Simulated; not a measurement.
# ClF2H3O3W: single points with varied inputs

How do the results and run time of ClF2H3O3W respond when the settings are drawn wide?

Method: the settings change from run to run; program: unnamed code, Gaussian basis.

1 further run of the same task is left out (for a known fault of the program).

**1. The geometry**

The geometry comes from an earlier relaxation with PBE0-D4 in a triple-zeta def2 set; it is a stationary point, not always the lowest conformer. W takes a core potential in def2 sets; no spin-orbit term is included.

SMILES `[OH][W]([OH])([OH])([F])([F])[Cl]`, 10 atoms, charge 0, spin multiplicity 1.

Atoms are counted from 1 here; the program's logs count them from 0.

Bond lengths: O1–W2 1.861 Å, O1–H8 0.962 Å, W2–O3 1.871 Å, W2–O4 1.858 Å, W2–F5 1.874 Å, W2–F6 1.878 Å, W2–Cl7 2.344 Å, O3–H9 0.963 Å, O4–H10 0.960 Å. Angles: W2–O1–H8 125.3°, O1–W2–O3 91.8°, O1–W2–O4 92.6°, O1–W2–F5 84.6°, O1–W2–F6 168.6°, O1–W2–Cl7 98.2°, O3–W2–O4 93.2°, O3–W2–F5 97.4°, O3–W2–F6 83.2°, O3–W2–Cl7 169.9°, O4–W2–F5 169.2°, O4–W2–F6 97.9°, O4–W2–Cl7 85.0°, F5–W2–F6 85.8°, F5–W2–Cl7 85.0°, F6–W2–Cl7 87.2°, W2–O3–H9 121.3°, W2–O4–H10 128.0°.

**2. B97/def2-SVP**

Options: unrestricted orbitals.

Input file in.yaml:

```yaml
crystal:
  periodic: [false, false, false]
  atoms:
    - {symbol: O, position_ang: [-0.801884, -1.457941, -0.558286]}
    - {symbol: W, position_ang: [-0.096573, 0.149570, 0.059285]}
    - {symbol: O, position_ang: [0.892927, -0.724376, 1.385478]}
    - {symbol: O, position_ang: [1.302982, 0.102103, -1.161118]}
    - {symbol: F, position_ang: [-1.705041, 0.287281, 1.010820]}
    - {symbol: F, position_ang: [0.428874, 1.690665, 0.995587]}
    - {symbol: Cl, position_ang: [-1.124665, 1.581339, -1.486569]}
    - {symbol: H, position_ang: [-1.613262, -1.866094, -0.242657]}
    - {symbol: H, position_ang: [1.390588, -0.231108, 2.045902]}
    - {symbol: H, position_ang: [1.326065, 0.468550, -2.048443]}
basis:
  gaussian: {orbitals: def2-SVP}
magnetization: {spin_polarized: true, initial_magnetization: 0}
hamiltonian: {xc: {name: B97}}
output: {forces: true}
```

Run with:

```sh
dft run in.yaml --threads 2 --pin off --events-out ev --progress --plain --max-ram 32768MiB --backend cpu
```

What it wrote:

```text
Functional definition: B97
  name "B97"
  cite "Becke, J. Chem. Phys. 107, 8554 (1997) doi:10.1063/1.475007"
  parameter cx = 0.1943
  parameter cx0 = 0.8094
  parameter cx1 = 0.5073
  parameter cx2 = 0.7481
  parameter css0 = 0.1737
  parameter css1 = 2.3487
  parameter css2 = -2.4868
  parameter cos0 = 0.9454
  parameter cos1 = 0.7471
  parameter cos2 = -4.5961
  exchange = spin_sum(e_x_unif_s*poly(b97_u_x, cx0, cx1, cx2)) + cx*exact_x
  correlation = spin_sum(e_c_pw_same_spin*poly(b97_u_same, css0, css1, css2))
      + integral(e_c_pw_opposite_spin*poly(b97_u_opposite, cos0, cos1, cos2))
1271 factors; integrals over basis functions are off by at most 9.2e-4 eV
mean field evaluation 1: about -25941.2543 eV, gradient 7.2e1 eV
mean field evaluation 2: about -25769.2913 eV, gradient 2.1e2 eV
mean field evaluation 4: about -25958.9306 eV, gradient 1.7e1 eV
mean field evaluation 8: about -25959.8866 eV, gradient 5.4e-1 eV
mean field evaluation 16: about -25960.1271 eV, gradient 3.2e-3 eV
mean field -25960.12714194 eV, -954.0170760602 hartree, gradient 1.9e-5 eV, S^2 0.000000; 0 other end points of the search recorded, 0 dependent functions left out
the calculation of the forces begins
reference -25960.12718833 eV, -954.0170777651 hartree; 38, 38 occupied and 97, 97 virtual orbitals, 1271 factors
Total energy: -25960.12718833 eV, -954.0170777651 hartree
Atom 0 at    -0.801884    -1.457941    -0.558286 Å, force    -0.048785    -0.289648    -0.198161 eV/Å
Atom 1 at    -0.096573     0.149570     0.059285 Å, force     0.117050    -0.078992    -0.095127 eV/Å
Atom 2 at     0.892927    -0.724376     1.385478 Å, force     0.094643    -0.283234     0.169439 eV/Å
Atom 3 at     1.302982     0.102103    -1.161118 Å, force     0.305491    -0.044935    -0.113896 eV/Å
Atom 4 at    -1.705041     0.287281     1.010820 Å, force    -0.465699    -0.002872     0.271061 eV/Å
Atom 5 at     0.428874     1.690665     0.995587 Å, force     0.165679     0.412761     0.298922 eV/Å
Atom 6 at    -1.124665     1.581339    -1.486569 Å, force    -0.188529     0.281508    -0.323888 eV/Å
Atom 7 at    -1.613262    -1.866094    -0.242657 Å, force    -0.274710    -0.206740     0.058970 eV/Å
Atom 8 at     1.390588    -0.231108     2.045902 Å, force     0.191967     0.113681     0.260730 eV/Å
Atom 9 at     1.326065     0.468550    -2.048443 Å, force     0.102894     0.098471    -0.328050 eV/Å
Dipole moment:     0.288723    -0.440277    -0.047011 e Å
```

Wall time 21 s (2 threads, shared host).

Largest force 0.539 eV/Å, dipole 2.54 D, ⟨S²⟩ 0.000.

**3. B2PLYP/def2-SVPD**

Set apart from the defaults: density fitting with def2-universal-jkfit, high accuracy.

Edit in.yaml of step 2 so:

```diff
@@ -14,5 +14,5 @@
 basis:
-  gaussian: {orbitals: def2-SVP}
-magnetization: {spin_polarized: true, initial_magnetization: 0}
-hamiltonian: {xc: {name: B97}}
+  gaussian: {orbitals: def2-SVPD, fitting: {mean_field: def2-universal-jkfit}}
+hamiltonian: {xc: {name: B2PLYP}}
+accuracy: high
 output: {forces: true}
```

Launched as before.

What it wrote:

```text
Functional definition: B2PLYP
  name "B2PLYP"
  cite "Grimme, J. Chem. Phys. 124, 034108 (2006) doi:10.1063/1.2148954"
  cite "Becke, Phys. Rev. A 38, 3098 (1988) doi:10.1103/PhysRevA.38.3098"
  cite "Lee, Yang & Parr, Phys. Rev. B 37, 785 (1988) doi:10.1103/PhysRevB.37.785"
  parameter a = 0.53
  parameter c = 0.27
  exchange = (1 - a)*b88_x + a*exact_x
  correlation = (1 - c)*lyp_c + c*(mp2_os + mp2_ss)
794 factors; integrals over basis functions are off by at most 1.7e-1 eV
mean field evaluation 1: about -25919.1236 eV, gradient 9.7e1 eV
mean field evaluation 2: about -25919.1267 eV, gradient 9.7e1 eV
mean field evaluation 4: about -25934.8024 eV, gradient 2.4e1 eV
mean field evaluation 8: about -25935.8356 eV, gradient 2.0e-1 eV
mean field evaluation 16: about -25935.8358 eV, gradient 3.9e-4 eV
mean field evaluation 32: about -25887.9283 eV, gradient 7.6e1 eV
mean field -25935.83577910 eV, -953.1243849409 hartree, gradient 5.7e-8 eV, S^2 0.000000; 0 other end points of the search recorded, 0 dependent functions left out
10 core orbitals not correlated: weight in the atoms' cores, before any rotation towards them, 1.000 or more for the frozen orbitals, at most 0.000 for the correlated occupied ones
reference -25935.83580837 eV, -953.1243860167 hartree; 28, 28 occupied and 163, 163 virtual orbitals, 794 factors
second order -52.64786896 eV of doubles, -0.00000000 eV of singles
the calculation of the forces begins
Total energy: -25950.05073299 eV, -953.6467748612 hartree
Atom 0 at    -0.801884    -1.457941    -0.558286 Å, force    -0.132472    -0.589770    -0.323635 eV/Å
Atom 1 at    -0.096573     0.149570     0.059285 Å, force     0.091839    -0.057122    -0.181098 eV/Å
Atom 2 at     0.892927    -0.724376     1.385478 Å, force     0.276493    -0.447010     0.379578 eV/Å
Atom 3 at     1.302982     0.102103    -1.161118 Å, force     0.563497    -0.089060    -0.332868 eV/Å
Atom 4 at    -1.705041     0.287281     1.010820 Å, force    -0.783240     0.051947     0.448608 eV/Å
Atom 5 at     0.428874     1.690665     0.995587 Å, force     0.259320     0.731827     0.448706 eV/Å
Atom 6 at    -1.124665     1.581339    -1.486569 Å, force    -0.271756     0.390537    -0.433121 eV/Å
Atom 7 at    -1.613262    -1.866094    -0.242657 Å, force    -0.246540    -0.182049     0.055059 eV/Å
Atom 8 at     1.390588    -0.231108     2.045902 Å, force     0.171127     0.093490     0.228866 eV/Å
Atom 9 at     1.326065     0.468550    -2.048443 Å, force     0.071732     0.097210    -0.290094 eV/Å
Dipole moment:     0.306919    -0.477485    -0.038654 e Å
```

Run time: 67 s. Hardware: 2 threads, shared host.

Largest force 0.904 eV/Å, dipole 2.73 D.

**4. RPBE/def2-mTZVP**

This run has atoms shaken by 0.08 Å, density fitting with def2-universal-jkfit, a grid of angular degree 23, D3(BJ) with three-body dispersion.

Input file in.yaml:

```yaml
crystal:
  periodic: [false, false, false]
  atoms:
    - {symbol: O, position_ang: [-0.736444, -1.561792, -0.507293]}
    - {symbol: W, position_ang: [-0.030614, 0.214961, -0.018048]}
    - {symbol: O, position_ang: [0.878992, -0.596756, 1.487608]}
    - {symbol: O, position_ang: [1.343490, 0.106146, -1.271463]}
    - {symbol: F, position_ang: [-1.766724, 0.270349, 0.876798]}
    - {symbol: F, position_ang: [0.377581, 1.622699, 1.101032]}
    - {symbol: Cl, position_ang: [-1.132192, 1.655884, -1.438349]}
    - {symbol: H, position_ang: [-1.579855, -1.867160, -0.146024]}
    - {symbol: H, position_ang: [1.428104, -0.212136, 2.005862]}
    - {symbol: H, position_ang: [1.324455, 0.449724, -2.002213]}
basis:
  gaussian: {orbitals: def2-mTZVP, fitting: {mean_field: def2-universal-jkfit}, final_grid: {core_spheres: 8, valence_spheres: 7, degree: 23}}
hamiltonian: {xc: {name: RPBE}, dispersion: d3bjatm}
```

Same command.

What it wrote:

```text
Functional definition: RPBE
  name "RPBE"
  cite "Hammer, Hansen & Nørskov, Phys. Rev. B 59, 7413 (1999) doi:10.1103/PhysRevB.59.7413"
  cite "Perdew, Burke & Ernzerhof, Phys. Rev. Lett. 77, 3865 (1996) doi:10.1103/PhysRevLett.77.3865"
  parameter kappa = 0.804
  parameter beta = 0.06672455060314922
  exchange = rpbe_x(kappa = kappa, mu = beta*pi^2/3)
  correlation = pbe_c(beta = beta)
794 factors; integrals over basis functions are off by at most 1.6e0 eV
mean field evaluation 1: about -25953.0155 eV, gradient 1.3e2 eV
mean field evaluation 2: about -25551.8368 eV, gradient 4.1e2 eV
mean field evaluation 4: about -25960.6764 eV, gradient 1.1e2 eV
mean field evaluation 8: about -25980.9536 eV, gradient 3.9e0 eV
mean field evaluation 16: about -25980.9825 eV, gradient 1.3e-3 eV
mean field -25980.98251612 eV, -954.7834969249 hartree, gradient 6.7e-5 eV, S^2 0.000000; 0 other end points of the search recorded, 0 dependent functions left out
reference -25980.98256441 eV, -954.7834986994 hartree; 38, 38 occupied and 139, 139 virtual orbitals, 794 factors
Total energy: -25982.92895789 eV, -954.8550273407 hartree
```

Wall time 2.4 s (2 threads, shared host).

**5. PBE0-DH/def2-mTZVPP**

Set apart from the defaults: atoms shaken by 0.08 Å.

Input file in.yaml:

```yaml
crystal:
  periodic: [false, false, false]
  atoms:
    - {symbol: O, position_ang: [-0.791921, -1.395957, -0.414462]}
    - {symbol: W, position_ang: [-0.083366, 0.133262, 0.090448]}
    - {symbol: O, position_ang: [0.783864, -0.642908, 1.498279]}
    - {symbol: O, position_ang: [1.337173, 0.219911, -1.174602]}
    - {symbol: F, position_ang: [-1.736325, 0.286739, 0.812381]}
    - {symbol: F, position_ang: [0.298792, 1.609340, 0.947772]}
    - {symbol: Cl, position_ang: [-1.063466, 1.547280, -1.472636]}
    - {symbol: H, position_ang: [-1.695554, -1.785021, -0.312680]}
    - {symbol: H, position_ang: [1.509634, -0.196145, 1.930299]}
    - {symbol: H, position_ang: [1.376433, 0.392098, -2.085306]}
basis:
  gaussian: {orbitals: def2-mTZVPP}
hamiltonian: {xc: {name: PBE0-DH}}
output: {forces: true}
```

Same command.

What it wrote:

```text
Functional definition: PBE0-DH
  name "PBE0-DH"
  cite "Brémond & Adamo, J. Chem. Phys. 135, 024106 (2011) doi:10.1063/1.3604569"
  cite "Perdew, Burke & Ernzerhof, Phys. Rev. Lett. 77, 3865 (1996) doi:10.1103/PhysRevLett.77.3865"
  parameter a = 1/2
  parameter c = 1/8
  exchange = (1 - a)*pbe_x + a*exact_x
  correlation = (1 - c)*pbe_c + c*(mp2_os + mp2_ss)
1864 factors; integrals over basis functions are off by at most 1.2e-3 eV
mean field evaluation 1: about -25942.5600 eV, gradient 9.2e1 eV
mean field evaluation 2: about -25942.5825 eV, gradient 9.2e1 eV
mean field evaluation 4: about -25955.0211 eV, gradient 2.0e1 eV
mean field evaluation 8: about -25955.7828 eV, gradient 5.4e-1 eV
mean field evaluation 16: about -25955.7861 eV, gradient 9.4e-4 eV
mean field -25955.78609289 eV, -953.8575454499 hartree, gradient 7.1e-6 eV, S^2 0.000000; 0 other end points of the search recorded, 0 dependent functions left out
10 core orbitals not correlated: weight in the atoms' cores, before any rotation towards them, 1.000 or more for the frozen orbitals, at most 0.000 for the correlated occupied ones
reference -25955.78611112 eV, -953.8575461200 hartree; 28, 28 occupied and 160, 160 virtual orbitals, 1864 factors
second order -54.58597057 eV of doubles, -0.00000000 eV of singles
the calculation of the forces begins
Total energy: -25962.60935744 eV, -954.1082957973 hartree
Atom 0 at    -0.791921    -1.395957    -0.414462 Å, force    -2.760864    -4.666096    -1.559498 eV/Å
Atom 1 at    -0.083366     0.133262     0.090448 Å, force     1.871555     0.006453    -4.145547 eV/Å
Atom 2 at     0.783864    -0.642908     1.498279 Å, force     1.422400    -1.333369     1.085435 eV/Å
Atom 3 at     1.337173     0.219911    -1.174602 Å, force    -0.077621    -1.137902     2.652398 eV/Å
Atom 4 at    -1.736325     0.286739     0.812381 Å, force    -2.271785     0.591390     1.655090 eV/Å
Atom 5 at     0.298792     1.609340     0.947772 Å, force     1.145789     4.676429     2.778328 eV/Å
Atom 6 at    -1.063466     1.547280    -1.472636 Å, force    -0.661550     0.724741    -1.164305 eV/Å
Atom 7 at    -1.695554    -1.785021    -0.312680 Å, force     1.458199     0.537835    -0.109882 eV/Å
Atom 8 at     1.509634    -0.196145     1.930299 Å, force     0.053121     0.112734     0.394691 eV/Å
Atom 9 at     1.376433     0.392098    -2.085306 Å, force    -0.179244     0.487784    -1.586711 eV/Å
Dipole moment:     0.333553    -0.606150     0.072688 e Å
```

Wall time 36 s (2 threads, shared host).

Largest force 5.642 eV/Å, dipole 3.34 D.

(Continued in part 2 of 2.)
